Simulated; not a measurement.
Crystal: Cu3O2.

```
Cu O
1.0
    -2.02298    2.02298    3.67362
     2.02298   -2.02298    3.67362
     2.02298    2.02298   -3.67362
Cu O
3 2
Direct
  0.00000 0.00000 0.00000
  0.75000 0.25000 0.50000
  0.25000 0.75000 0.50000
  0.50000 0.00000 0.50000
  0.00000 0.50000 0.50000
```

The cell comes from a database or a generator and needn't be the stable form of this composition.

Base run:

```yaml
Program: an electronic-structure code
Functional: r2SCAN
Potentials_or_basis: built-in PAW
Cutoff: 500 eV
Density_cutoff: 2000 eV
k_mesh: 9 × 9 × 9
Occupations: fermi-dirac, width 0.05 eV
Spin: no spin polarisation
```

Its results: band gap on the k mesh none (metal or under the smearing width); pressure -4.6 GPa.

**Question.** The run is repeated on the same cell with these changes: functional from r2SCAN to RPBE; cutoff from 500 eV to 420 eV; density cutoff from 2000 eV to 1680 eV. What comes out?

**Answer.** Band gap on the k mesh none (metal or under the smearing width); pressure 5.4 GPa.

Caveats: an odd number of electrons without spin polarisation forces a metal; a magnetic or distorted state may lie lower; the run has no spin polarisation; semilocal functionals often make such compounds metallic where correlation or magnetic order opens a gap, which also shifts bond lengths; the PAW data sets come from PBE, with cores solved anew for the run's functional, which leaves a small shift of forces and pressure; the density of states is complete only up to the lowest level of the last band computed; the potentials were made for another functional, which shifts forces and pressure (some runs).

Not every run made on this cell is shown here.

Of two timed runs behind this (inputs of 5 atoms), the shorter took 24 s of wall time and the longer 50 s, on 2 threads of Arm Neoverse V1. Launch command: `dft run input.yaml --threads 2 --pin off --max-ram 5632MiB --backend cpu --events-out ev --progress --plain --runs-dir out`. The hosts were shared, so the times are rough. The program was a development build.
